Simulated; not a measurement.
# Al3Pt2: a line through a two-coordinate scan, part 2 of 2

How does the energy of Al₃Pt₂ (P-3m1, No. 164; 5 atoms in the cell) vary with strain +e along z and -e/2 along x and y, at amplitude of mode 14 (319 cm⁻¹) = −0.262 Å?

DFT PBE, scalar-relativistic, plane waves, PAW. Earlier steps stand in the parts before.

### Step 10. The run at (−0.262 Å, 2.33 %)

Contents of input.yaml:

```yaml
crystal:
  lattice:
    - [4.1923377772, 0.0, 0.0]
    - [-2.0961688886, 3.6306710163, 0.0]
    - [0.0, 0.0, 5.353456649]
  atoms:
    - { symbol: Al, position: [-0.0356611352, -0.0713222704, 0.0] }
    - { symbol: Al, position: [0.3388804468, 0.6777608936, 0.6469027883] }
    - { symbol: Al, position: [0.6722137801, 0.3444275602, 0.3530972117] }
    - { symbol: Pt, position: [0.3350322245, 0.6700644491, 0.1668829328] }
    - { symbol: Pt, position: [0.6683655579, 0.3367311157, 0.8331170672] }
basis:
  ecutwfc: 420
kpoints:
  mp_grid: { grid: [12, 12, 8] }
hamiltonian:
  xc: pbe
  pseudopotentials: { kind: paw }
scf:
  occupations: { method: gaussian, width: 0.15 }
output:
  forces: true
  stress: true
  eigenvalues: true
  write_density: true
  write_potential: true
  elf: true
  volumetric_format: npy
```

Run with:

```
$ dft run input.yaml --threads 4 --pin off --max-ram 8192MiB --backend cpu --events-out ev --progress --plain --runs-dir out
```

Output (excerpt; [...] marks lines left out):

```text
[...]
SCF converged after 6 iterations
Free energy (F): -26663.022436 eV
[...]
E sigma→0 (E₀):  -26663.016649 eV
Entropy (-TS):   -0.011575 eV (-2.315 meV/atom)
Fermi energy:    13.428556 eV
[...]
--- Forces (eV/Å), atoms counted from 1 ---
  atom   1  Al     0.00000000     3.07434801     0.13117077
  atom   2  Al    -0.00000000    -0.39730022    -0.18295206
  atom   3  Al     0.00000000    -0.44858588     0.20465229
  atom   4  Pt     0.00000000    -0.60876085     0.48396279
  atom   5  Pt    -0.00000000    -1.61964642    -0.63675666
[...]
--- Stress (GPa, compression-positive) ---
        3.917940      -0.000000       0.000000
       -0.000000       6.493036       1.535416
        0.000000       1.535417      -2.219891
  P = ⅓ Tr σ = 2.7304 GPa (27.304 kbar)
--- Band table (eV; the first three rows and the last of 320) ---
  k-point 0: bands = ["-85.6420", "-85.6343", "-39.9712", "-39.9395", "-39.9012", "-39.8548", "-39.8038", "-39.7962", "2.5162", "6.3171", "7.3544", "7.6565", "7.9084", "8.3615", "8.4289", "9.3635", "9.4250", "10.6249", "10.6462", "10.6604", "11.1874", "14.9098", "14.9635", "16.4187", [...]
[...]
```

It took 37 s on 4 threads of Arm Neoverse N1, shared host; peak memory 0.77 GiB.

The maps below are laid out on this run's own conventional cell (a, b, c = 7.261, 4.192, 5.353 Å).

Density in a lattice plane of the grid's cell (edges 7.26 and 5.35 Å, at 0.000 of the third edge), which holds Al and Pt.

Values in e/Å³, 8 rows by 12 columns:
```
 0.12  0.16  0.15  0.20  0.24  0.23  0.37  4.11 10.81  4.48  0.55  0.20
 0.09  0.09  0.14  0.17  0.11  0.21  0.40  2.66  7.86  2.91  0.37  0.14
 0.04  0.05  0.11  0.11  0.06  0.13  0.27  0.42  0.68  0.41  0.16  0.06
 0.02  0.03  0.09  0.21  0.25  0.24  0.20  0.24  0.25  0.22  0.10  0.04
 0.04  0.05  0.14  0.39  0.68  0.43  0.26  0.15  0.06  0.10  0.12  0.06
 0.09  0.11  0.30  2.66  7.87  2.91  0.42  0.22  0.11  0.19  0.18  0.13
 0.12  0.18  0.37  4.08 10.81  4.53  0.40  0.22  0.25  0.24  0.24  0.17
 0.07  0.19  0.22  0.55  1.35  0.61  0.28  0.57  1.35  0.66  0.36  0.08
```
Columns run along the first of these edges and rows up along the second, over one cell in 12 and 8 even steps from the bottom left corner. Atoms in the plane (fractional): Al at (0.96, 0.00), Al at (0.34, 0.65), Al at (0.67, 0.35), Pt at (0.34, 0.17), Pt at (0.67, 0.83).

ELF in the same plane.

Values, 8 rows by 12 columns:
```
0.10 0.41 0.33 0.34 0.40 0.39 0.26 0.59 0.67 0.58 0.51 0.35
0.19 0.22 0.33 0.30 0.06 0.41 0.46 0.49 0.67 0.50 0.42 0.40
0.05 0.09 0.25 0.07 0.15 0.11 0.63 0.42 0.40 0.40 0.39 0.15
0.02 0.05 0.26 0.57 0.61 0.61 0.55 0.61 0.61 0.57 0.27 0.05
0.05 0.12 0.38 0.40 0.40 0.42 0.61 0.21 0.15 0.04 0.28 0.12
0.19 0.29 0.38 0.50 0.67 0.50 0.47 0.49 0.06 0.30 0.45 0.31
0.10 0.50 0.35 0.58 0.67 0.60 0.28 0.36 0.40 0.42 0.48 0.20
0.08 0.43 0.35 0.27 0.40 0.28 0.26 0.28 0.40 0.30 0.50 0.01
```
Columns run along the first of these edges and rows up along the second, over one cell in 12 and 8 even steps from the bottom left corner. Atoms in the plane (fractional): Al at (0.96, 0.00), Al at (0.34, 0.65), Al at (0.67, 0.35), Pt at (0.34, 0.17), Pt at (0.67, 0.83).

Both are smooth fields of the valence electrons: close to the nuclei they are not physical.

Outside the cores ELF peaks at 0.71 on the Al–Pt line, 1.0 Å from Al.

On the map this point reads 0.447 eV.

### Step 11. Grid point (−0.262 Å, 4.67 %)

input.yaml, as its differences from that of step 10:

```diff
@@ -2,5 +2,5 @@
   lattice:
-    - [4.1923377772, 0.0, 0.0]
-    - [-2.0961688886, 3.6306710163, 0.0]
-    - [0.0, 0.0, 5.353456649]
+    - [4.1427092529, 0.0, 0.0]
+    - [-2.0713546264, 3.5876914535, 0.0]
+    - [0.0, 0.0, 5.4758751828]
   atoms:
@@ -24,5 +24 @@
   eigenvalues: true
-  write_density: true
-  write_potential: true
-  elf: true
-  volumetric_format: npy
```

Run with:

```
$ dft run input.yaml --threads 4 --pin off --max-ram 8192MiB --backend cpu --events-out ev --progress --plain --runs-dir out
```

Output (excerpt; [...] marks lines left out):

```text
[...]
SCF converged after 6 iterations
Free energy (F): -26662.901875 eV
[...]
E sigma→0 (E₀):  -26662.896119 eV
Entropy (-TS):   -0.011514 eV (-2.303 meV/atom)
Fermi energy:    13.502514 eV
[...]
--- Forces (eV/Å), atoms counted from 1 ---
  atom   1  Al     0.00000000     3.23696287     0.14276267
  atom   2  Al    -0.00000000    -0.40431380    -0.27806404
  atom   3  Al    -0.00000000    -0.44551723     0.29767835
  atom   4  Pt    -0.00000000    -0.66834210     0.69460589
  atom   5  Pt    -0.00000000    -1.71875455    -0.85693984
[...]
--- Stress (GPa, compression-positive) ---
        6.230308       0.000000       0.000000
        0.000000       8.746731       1.675915
        0.000000       1.675917      -5.251651
  P = ⅓ Tr σ = 3.2418 GPa (32.418 kbar)
--- Band table (eV; the first three rows and the last of 320) ---
  k-point 0: bands = ["-85.6313", "-85.6238", "-39.9655", "-39.9345", "-39.8866", "-39.8377", "-39.7968", "-39.7885", "2.5268", "6.2559", "7.3116", "7.6558", "7.8676", "8.3779", "8.4467", "9.3499", "9.4121", "10.5843", "10.6467", "10.6718", "11.1188", "15.1199", "15.1696", "16.6203", [...]
[...]
```

It took 23 s on 4 threads of Arm Neoverse N1, shared host; peak memory 0.76 GiB.

That is 0.567 eV from the zero.

### Step 12. Point (−0.262 Å, 7.00 %)

input.yaml, as its differences from that of step 11:

```diff
@@ -2,5 +2,5 @@
   lattice:
-    - [4.1427092529, 0.0, 0.0]
-    - [-2.0713546264, 3.5876914535, 0.0]
-    - [0.0, 0.0, 5.4758751828]
+    - [4.0932928163, 0.0, 0.0]
+    - [-2.0466464081, 3.544895564, 0.0]
+    - [0.0, 0.0, 5.5977705604]
   atoms:
```

Run with:

```
$ dft run input.yaml --threads 4 --pin off --max-ram 8192MiB --backend cpu --events-out ev --progress --plain --runs-dir out
```

Output (excerpt; [...] marks lines left out):

```text
[...]
SCF converged after 6 iterations
Free energy (F): -26662.725160 eV
[...]
E sigma→0 (E₀):  -26662.719609 eV
Entropy (-TS):   -0.011102 eV (-2.220 meV/atom)
Fermi energy:    13.592952 eV
[...]
--- Forces (eV/Å), atoms counted from 1 ---
  atom   1  Al     0.00000000     3.39603992     0.15412193
  atom   2  Al    -0.00000000    -0.40923751    -0.34848159
  atom   3  Al    -0.00000000    -0.44229234     0.36593361
  atom   4  Pt    -0.00000000    -0.72640457     0.87049511
  atom   5  Pt    -0.00000000    -1.81808358    -1.04203747
[...]
--- Stress (GPa, compression-positive) ---
        8.692746       0.000000       0.000000
        0.000000      11.155340       1.828264
        0.000000       1.828266      -7.258173
  P = ⅓ Tr σ = 4.1966 GPa (41.966 kbar)
--- Band table (eV; the first three rows and the last of 320) ---
  k-point 0: bands = ["-85.6085", "-85.6009", "-39.9480", "-39.9170", "-39.8626", "-39.8115", "-39.7774", "-39.7682", "2.5456", "6.1965", "7.2697", "7.6692", "7.8441", "8.4069", "8.4766", "9.3419", "9.4043", "10.5167", "10.6675", "10.6988", "11.0576", "15.3486", "15.3943", "16.8292", [...]
[...]
```

Run time: 23 s. Hardware: 4 threads of Arm Neoverse N1, shared host; peak memory 0.76 GiB.

Energy on the map's scale: 0.744 eV.

### Step 13. Results

This closing draws on all 2 parts.

| strain +e along z and -e/2 along x and y (%) | step | energy (eV) | slope (eV per %) | pressure (GPa) | largest force on an atom (eV/Å) |
| --- | --- | --- | --- | --- | --- |
| −7.00 | 3 | 0.801 | −0.14 | 6.31 | 2.42 |
| −4.67 | 6 | 0.549 | −0.08 | 4.41 | 2.58 |
| −2.33 | 7 | 0.419 | −0.03 | 3.23 | 2.75 |
| 0.00 | 8 | 0.393 | 0.01 | 2.71 | 2.91 |
| 2.33 | 10 | 0.447 | 0.04 | 2.73 | 3.08 |
| 4.67 | 11 | 0.567 | 0.06 | 3.24 | 3.24 |
| 7.00 | 12 | 0.744 | 0.09 | 4.20 | 3.40 |

Energies count from the relaxed high-symmetry cell. Slopes come from the forces (and the stress, where the cell changes), not from differences of energies.

```
                                                                                          run                  outcome
step 4, run with mp_grid.grid [6, 6, 4], dr2_threshold 0.0001, chi_scale 0.3 (against step 3)  converged, 7 SCF cycles
                step 9, run with eigensolver.kind davidson, ecutwfc left out (against step 8)             0.0 meV/atom
```

In words: Along the line the energy is lowest at 0.00 %, 0.393 eV from the zero. A fit to energies and slopes at the lowest point and its two neighbours puts the minimum at −0.501 %, with a curvature of about 0.016 eV per %². The highest point computed, at −7.00 %, lies 0.408 eV above the lowest. This is one cut through a surface in two coordinates; the map's lowest point lies off it. Spin-orbit coupling is left out for Pt.
